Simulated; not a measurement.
# Ca: biaxial against axial strain, part 3 of 3

The task, for Ca: strain the cell in the xy plane and along z independently.

DFT r2SCAN, scalar-relativistic, plane waves, PAW. The steps go on from the part before.

**20. Point p = 0.025, q = 0.000**

The COD cell was measured well above room temperature, so it is larger than a cold one.

Input file input.yaml:

```yaml
crystal:
  lattice:
    - [-2.296, 2.296, 2.24]
    - [2.296, -2.296, 2.24]
    - [2.296, 2.296, -2.24]
  atoms:
    - { symbol: Ca, position: [0.0, 0.0, 0.0] }
basis:
  ecutwfc: 500
kpoints:
  mp_grid: { grid: [16, 16, 16] }
hamiltonian:
  xc: r2scan
scf:
  occupations: { method: gaussian, width: 0.15 }
output:
  forces: true
  stress: true
  eigenvalues: true
```

Command:

```console
$ dft run input.yaml --threads 1 --pin off --max-ram 2560MiB --backend cpu --events-out ev --progress --plain --runs-dir out
```

Log, shortened:

```text
[...]
SCF converged after 6 iterations
Free energy (F): -1821.648782 eV
[...]
E sigma→0 (E₀):  -1821.641295 eV
Entropy (-TS):   -0.014974 eV (-14.974 meV/atom)
Fermi energy:    4.265483 eV
[...]
--- Forces (eV/Å), atoms counted from 1 ---
  atom   1  Ca    -0.00000000     0.00000000    -0.00000000
[...]
--- Stress (GPa, compression-positive) ---
       -1.366721       0.000000      -0.000000
        0.000000      -1.366721      -0.000000
        0.000000      -0.000000      -1.317842
  P = ⅓ Tr σ = -1.3504 GPa (-13.504 kbar)
--- Band table (eV; the first three rows and the last of 349) ---
  k-point 0: bands = ["-39.8583", "-19.8905", "-19.8890", "-19.8890", "0.1473", "6.6889", "6.7970", "6.7970", "7.6724"]
[...]
```

Run time: 18 s. Hardware: 1 thread of Arm Neoverse V1, shared host; peak memory 0.55 GiB.

**21. At p = 0.025, q = 0.050**

Changes to input.yaml since step 20:

```diff
@@ -2,5 +2,5 @@
   lattice:
-    - [-2.296, 2.296, 2.24]
-    - [2.296, -2.296, 2.24]
-    - [2.296, 2.296, -2.24]
+    - [-2.296, 2.296, 2.352]
+    - [2.296, -2.296, 2.352]
+    - [2.296, 2.296, -2.352]
   atoms:
```

Command:

```console
$ dft run input.yaml --threads 1 --pin off --max-ram 2560MiB --backend cpu --events-out ev --progress --plain --runs-dir out
```

Log, shortened:

```text
Warning: RAYON_NUM_THREADS=1 ignored (pool sized by the plan → 1); use --threads N
[...]
[... 3 set-up lines as earlier in the session ...]
[...]
Crystal: 1 atoms, lattice volume = 49.595 Å³
Basis set: ecut = 500 eV, 1261 PW (Γ), exchange–correlation on 120×120×120 points (64 copies of the dense FFT grid, shifted against one another)
[...]
Fermi energy:    3.962972 eV
[...]
--- Forces (eV/Å), atoms counted from 1 ---
  atom   1  Ca    -0.00000000     0.00000000     0.00000000
[...]
--- Stress (GPa, compression-positive) ---
       -1.940722       0.000000       0.000000
        0.000000      -1.940722       0.000000
        0.000000      -0.000000      -1.951737
  P = ⅓ Tr σ = -1.9444 GPa (-19.444 kbar)
--- Band table (eV; the first three rows and the last of 349) ---
  k-point 0: bands = ["-40.2817", "-20.3154", "-20.3154", "-20.3145", "-0.0630", "6.3536", "6.3536", "6.4501", "7.2579"]
[...]
```

Run time: 18 s. Hardware: 1 thread of Arm Neoverse V1, shared host; peak memory 0.56 GiB.

**22. Point p = 0.050, q = -0.025**

Changes to input.yaml since step 21:

```diff
@@ -2,5 +2,5 @@
   lattice:
-    - [-2.296, 2.296, 2.352]
-    - [2.296, -2.296, 2.352]
-    - [2.296, 2.296, -2.352]
+    - [-2.352, 2.352, 2.184]
+    - [2.352, -2.352, 2.184]
+    - [2.352, 2.352, -2.184]
   atoms:
@@ -19 +19,5 @@
   eigenvalues: true
+  write_density: true
+  write_potential: true
+  elf: true
+  volumetric_format: npy
```

Command:

```console
$ dft run input.yaml --threads 1 --pin off --max-ram 2560MiB --backend cpu --events-out ev --progress --plain --runs-dir out
```

Log, shortened:

```text
[...]
SCF converged after 6 iterations
Free energy (F): -1821.637019 eV
[...]
E sigma→0 (E₀):  -1821.629750 eV
Entropy (-TS):   -0.014539 eV (-14.539 meV/atom)
Fermi energy:    4.125098 eV
[...]
--- Forces (eV/Å), atoms counted from 1 ---
  atom   1  Ca    -0.00000000     0.00000000     0.00000000
[...]
--- Stress (GPa, compression-positive) ---
       -1.742422       0.000000       0.000000
        0.000000      -1.742422       0.000000
        0.000000      -0.000000      -1.453031
  P = ⅓ Tr σ = -1.6460 GPa (-16.460 kbar)
--- Band table (eV; the first three rows and the last of 349) ---
  k-point 0: bands = ["-40.0558", "-20.0909", "-20.0873", "-20.0873", "0.0465", "6.3787", "6.7071", "6.7071", "7.3275"]
[...]
```

It took 27 s on 1 thread of Arm Neoverse V1, shared host; peak memory 0.55 GiB.

Axes a, b and c in the maps are those of this run's conventional cell (a, b, c = 4.704, 4.704, 4.368 Å).

Density in a lattice plane of the grid's cell (edges 4.70 and 4.37 Å, at 0.000 of the third edge), which holds Ca.

Ten even steps from ' ' (0.04 e/Å³) to '@' (6.84 e/Å³):
```
%%%%**--..                              ..--**%%
++++--..                                  ..--++
::::..                                      ..::
                                                
                                                
                                                
                                                
                                                
                                                
                                                
                                                
                                                
                                                
                                                
::::..                                      ..::
++++--..                                  ..--++
%%%%**--..                              ..--**%%
@@@@##==..                              ..==##@@
```
Columns run along the first of these edges and rows up along the second, over one cell in 24 and 18 even steps from the bottom left corner. Atoms in the plane (fractional): Ca at (0.00, 0.00).

ELF in the same plane.

Ten even steps from '0' (0.04) to '9' (0.86):
```
999984000356665300048999
999962001466766410026999
998620002566766520002689
543100024667776642000134
000000245677777654200000
000013456677777665431000
222345666777777766654322
555566677776667777666555
666666777766666777766666
555566677776667777666555
222345666777777766654322
000013456677777665431000
000000245677777654200000
543100024667776642000134
998620002566766520002689
999962001466766410026999
999984000356665300048999
889995000356665300059998
```
Columns run along the first of these edges and rows up along the second, over one cell in 24 and 18 even steps from the bottom left corner. Atoms in the plane (fractional): Ca at (0.00, 0.00).

Both are smooth fields of the valence electrons: close to the nuclei they are not physical.

The highest ELF values outside the cores: 0.64 between the atoms, 2.6 Å from Ca.

**23. Point p = 0.050, q = 0.025**

Changes to input.yaml since step 22:

```diff
@@ -2,5 +2,5 @@
   lattice:
-    - [-2.352, 2.352, 2.184]
-    - [2.352, -2.352, 2.184]
-    - [2.352, 2.352, -2.184]
+    - [-2.352, 2.352, 2.296]
+    - [2.352, -2.352, 2.296]
+    - [2.352, 2.352, -2.296]
   atoms:
```

Command:

```console
$ dft run input.yaml --threads 1 --pin off --max-ram 2560MiB --backend cpu --events-out ev --progress --plain --runs-dir out
```

Log, shortened:

```text
[...]
SCF converged after 6 iterations
Free energy (F): -1821.608680 eV
[...]
E sigma→0 (E₀):  -1821.601417 eV
Entropy (-TS):   -0.014526 eV (-14.526 meV/atom)
Fermi energy:    3.818822 eV
[...]
--- Forces (eV/Å), atoms counted from 1 ---
  atom   1  Ca    -0.00000000     0.00000000    -0.00000000
[...]
--- Stress (GPa, compression-positive) ---
       -2.214163      -0.000000       0.000000
       -0.000000      -2.214163       0.000000
        0.000000       0.000000      -2.164567
  P = ⅓ Tr σ = -2.1976 GPa (-21.976 kbar)
--- Band table (eV; the first three rows and the last of 349) ---
  k-point 0: bands = ["-40.4857", "-20.5204", "-20.5197", "-20.5197", "-0.1621", "6.1402", "6.2381", "6.2381", "7.0546"]
[...]
```

It took 28 s on 1 thread of Arm Neoverse V1, shared host; peak memory 0.56 GiB.

Axes a, b and c in the maps are those of this run's conventional cell (a, b, c = 4.704, 4.704, 4.592 Å).

Density in a lattice plane of the grid's cell (edges 4.70 and 4.59 Å, at 0.000 of the third edge), which holds Ca.

Values in e/Å³, 12 rows by 12 columns:
```
5.10 3.29 0.72 0.10 0.05 0.04 0.04 0.04 0.05 0.10 0.72 3.29
1.29 0.77 0.19 0.06 0.04 0.04 0.04 0.04 0.04 0.06 0.19 0.77
0.15 0.11 0.06 0.05 0.04 0.04 0.04 0.04 0.04 0.05 0.06 0.11
0.05 0.05 0.04 0.04 0.04 0.04 0.04 0.04 0.04 0.04 0.04 0.05
0.04 0.04 0.04 0.04 0.04 0.04 0.04 0.04 0.04 0.04 0.04 0.04
0.04 0.04 0.04 0.04 0.04 0.04 0.04 0.04 0.04 0.04 0.04 0.04
0.04 0.04 0.04 0.04 0.04 0.04 0.04 0.04 0.04 0.04 0.04 0.04
0.05 0.05 0.04 0.04 0.04 0.04 0.04 0.04 0.04 0.04 0.04 0.05
0.15 0.11 0.06 0.05 0.04 0.04 0.04 0.04 0.04 0.05 0.06 0.11
1.29 0.77 0.19 0.06 0.04 0.04 0.04 0.04 0.04 0.06 0.19 0.77
5.10 3.29 0.72 0.10 0.05 0.04 0.04 0.04 0.05 0.10 0.72 3.29
6.83 5.00 1.17 0.13 0.05 0.04 0.04 0.04 0.05 0.13 1.17 5.00
```
Columns run along the first of these edges and rows up along the second, over one cell in 12 and 12 even steps from the bottom left corner. Atoms in the plane (fractional): Ca at (0.00, 0.00).

ELF in the same plane.

Ten even steps from '0' (0.04) to '9' (0.86):
```
999984000356665300048999
999972001356665310027999
998630002466666420003789
664200013566766531000246
100000135667776653100000
000001356667776665310000
111234566666666666543211
344556666666666666665544
566666666666666666666666
666666776666666667766666
566666666666666666666666
344556666666666666665544
111234566666666666543211
000001356667776665310000
100000135667776653100000
664200013566766531000246
998730002466666420003689
999972001356665310027999
999984000356665300048999
889995000356665300059998
```
Columns run along the first of these edges and rows up along the second, over one cell in 24 and 20 even steps from the bottom left corner. Atoms in the plane (fractional): Ca at (0.00, 0.00).

Both are smooth fields of the valence electrons: close to the nuclei they are not physical.

Outside the cores ELF peaks at 0.62 between the atoms, 2.6 Å from Ca.

**24. At p = -0.025, q = -0.025**

Input file input.yaml:

```yaml
crystal:
  lattice:
    - [-2.184, 2.184, 2.184]
    - [2.184, -2.184, 2.184]
    - [2.184, 2.184, -2.184]
  atoms:
    - { symbol: Ca, position: [0.0, 0.0, 0.0] }
basis:
  ecutwfc: 500
kpoints:
  mp_grid: { grid: [16, 16, 16] }
hamiltonian:
  xc: r2scan
scf:
  occupations: { method: gaussian, width: 0.15 }
output:
  forces: true
  stress: true
  eigenvalues: true
```

Command:

```console
$ dft run input.yaml --threads 1 --pin off --max-ram 2560MiB --backend cpu --events-out ev --progress --plain --runs-dir out
```

Log, shortened:

```text
[...]
SCF converged after 6 iterations
Free energy (F): -1821.662953 eV
[...]
E sigma→0 (E₀):  -1821.654808 eV
Entropy (-TS):   -0.016290 eV (-16.290 meV/atom)
Fermi energy:    5.108932 eV
[...]
--- Forces (eV/Å), atoms counted from 1 ---
  atom   1  Ca     0.00000000     0.00000000     0.00000000
[...]
--- Stress (GPa, compression-positive) ---
        0.711975      -0.000000       0.000000
       -0.000000       0.711975      -0.000000
        0.000000      -0.000000       0.711975
  P = ⅓ Tr σ = 0.7120 GPa (7.120 kbar)
--- Band table (eV; the first three rows and the last of 145) ---
  k-point 0: bands = ["-38.7045", "-18.7250", "-18.7250", "-18.7250", "0.7545", "7.7886", "7.7886", "7.7886", "8.8945"]
[...]
```

It took 7.8 s on 1 thread of Arm Neoverse V1, shared host; peak memory 0.45 GiB.

**25. p = -0.025, q = 0.025**

Changes to input.yaml since step 24:

```diff
@@ -2,5 +2,5 @@
   lattice:
-    - [-2.184, 2.184, 2.184]
-    - [2.184, -2.184, 2.184]
-    - [2.184, 2.184, -2.184]
+    - [-2.184, 2.184, 2.296]
+    - [2.184, -2.184, 2.296]
+    - [2.184, 2.184, -2.296]
   atoms:
```

Command:

```console
$ dft run input.yaml --threads 1 --pin off --max-ram 2560MiB --backend cpu --events-out ev --progress --plain --runs-dir out
```

Log, shortened:

```text
[...]
SCF converged after 6 iterations
Free energy (F): -1821.666420 eV
[...]
E sigma→0 (E₀):  -1821.658846 eV
Entropy (-TS):   -0.015147 eV (-15.147 meV/atom)
Fermi energy:    4.760167 eV
[...]
--- Forces (eV/Å), atoms counted from 1 ---
  atom   1  Ca    -0.00000000    -0.00000000     0.00000000
[...]
--- Stress (GPa, compression-positive) ---
       -0.246615       0.000000       0.000000
        0.000000      -0.246615       0.000000
        0.000000      -0.000000      -0.163518
  P = ⅓ Tr σ = -0.2189 GPa (-2.189 kbar)
--- Band table (eV; the first three rows and the last of 349) ---
  k-point 0: bands = ["-39.1758", "-19.2035", "-19.2035", "-19.1982", "0.4998", "7.3002", "7.3002", "7.5212", "8.2756"]
[...]
```

Wall time 18 s (1 thread of Arm Neoverse V1, shared host); peak memory 0.54 GiB.

**26. Point p = 0.025, q = -0.025**

Changes to input.yaml since step 25:

```diff
@@ -2,5 +2,5 @@
   lattice:
-    - [-2.184, 2.184, 2.296]
-    - [2.184, -2.184, 2.296]
-    - [2.184, 2.184, -2.296]
+    - [-2.296, 2.296, 2.184]
+    - [2.296, -2.296, 2.184]
+    - [2.296, 2.296, -2.184]
   atoms:
```

Command:

```console
$ dft run input.yaml --threads 1 --pin off --max-ram 2560MiB --backend cpu --events-out ev --progress --plain --runs-dir out
```

Log, shortened:

```text
[...]
SCF converged after 6 iterations
Free energy (F): -1821.657025 eV
[...]
E sigma→0 (E₀):  -1821.649538 eV
Entropy (-TS):   -0.014973 eV (-14.973 meV/atom)
Fermi energy:    4.429275 eV
[...]
--- Forces (eV/Å), atoms counted from 1 ---
  atom   1  Ca     0.00000000     0.00000000     0.00000000
[...]
--- Stress (GPa, compression-positive) ---
       -1.051750      -0.000000       0.000000
       -0.000000      -1.051750      -0.000000
       -0.000000      -0.000000      -0.907381
  P = ⅓ Tr σ = -1.0036 GPa (-10.036 kbar)
--- Band table (eV; the first three rows and the last of 349) ---
  k-point 0: bands = ["-39.6319", "-19.6643", "-19.6605", "-19.6605", "0.2618", "6.8145", "7.0430", "7.0430", "7.8182"]
[...]
```

It took 19 s on 1 thread of Arm Neoverse V1, shared host; peak memory 0.55 GiB.

**27. Point p = 0.025, q = 0.025**

Changes to input.yaml since step 26:

```diff
@@ -2,5 +2,5 @@
   lattice:
-    - [-2.296, 2.296, 2.184]
-    - [2.296, -2.296, 2.184]
-    - [2.296, 2.296, -2.184]
+    - [-2.296, 2.296, 2.296]
+    - [2.296, -2.296, 2.296]
+    - [2.296, 2.296, -2.296]
   atoms:
```

Command:

```console
$ dft run input.yaml --threads 1 --pin off --max-ram 2560MiB --backend cpu --events-out ev --progress --plain --runs-dir out
```

Log, shortened:

```text
[...]
SCF converged after 6 iterations
Free energy (F): -1821.637756 eV
[...]
E sigma→0 (E₀):  -1821.630342 eV
Entropy (-TS):   -0.014828 eV (-14.828 meV/atom)
Fermi energy:    4.110336 eV
[...]
--- Forces (eV/Å), atoms counted from 1 ---
  atom   1  Ca     0.00000000     0.00000000     0.00000000
[...]
--- Stress (GPa, compression-positive) ---
       -1.663679      -0.000000       0.000000
        0.000000      -1.663679      -0.000000
       -0.000000       0.000000      -1.663679
  P = ⅓ Tr σ = -1.6637 GPa (-16.637 kbar)
--- Band table (eV; the first three rows and the last of 145) ---
  k-point 0: bands = ["-40.0747", "-20.1071", "-20.1071", "-20.1071", "0.0392", "6.5676", "6.5676", "6.5676", "7.5234"]
[...]
```

It took 8.2 s on 1 thread of Arm Neoverse V1, shared host; peak memory 0.46 GiB.

**28. The scan collected**

Energy above the undisturbed cell in meV/atom; points alike by symmetry are filled in, and a dash was not computed:

| p \ q | -0.050 | -0.025 | 0.000 | 0.025 | 0.050 |
| --- | --- | --- | --- | --- | --- |
| -0.050 | 29.6 | 16.3 | 6.2 | -0.8 | -4.8 |
| -0.025 | 6.6 | 0.2 | -3.0 | -3.3 | -0.9 |
| 0.000 | -2.6 | -2.9 | 0.0 | 5.8 | 14.0 |
| 0.025 | 1.1 | 6.1 | 14.3 | 25.4 | 38.7 |
| 0.050 | 16.6 | 26.1 | 38.9 | 54.4 | 72.2 |

Pressure in GPa:

| p \ q | -0.050 | -0.025 | 0.000 | 0.025 | 0.050 |
| --- | --- | --- | --- | --- | --- |
| -0.050 | 2.4 | 1.8 | 1.2 | 0.7 | 0.2 |
| -0.025 | 1.2 | 0.7 | 0.2 | -0.2 | -0.6 |
| 0.000 | 0.2 | -0.2 | -0.6 | -1.0 | -1.3 |
| 0.025 | -0.6 | -1.0 | -1.4 | -1.7 | -1.9 |
| 0.050 | -1.3 | -1.6 | -1.9 | -2.2 | -2.4 |

**29. Results**

What follows sums up all 3 parts.

| quantity | value |
| --- | --- |
| highest point | 72.2 meV/atom at (p, q) = (0.050, 0.050) |
| lowest point away from the origin | -4.8 meV/atom at (-0.050, 0.050) |

Of the points run, the lowest is (-0.050, 0.050), 4.8 meV/atom below the undisturbed cell, which was taken as given and not relaxed at this level. At |p| = |q| = 0.050, points where p and q have the same sign cost 50.9 meV/atom on average, those of opposite sign 5.9: stretching in the plane is cheaper with a contraction along z.
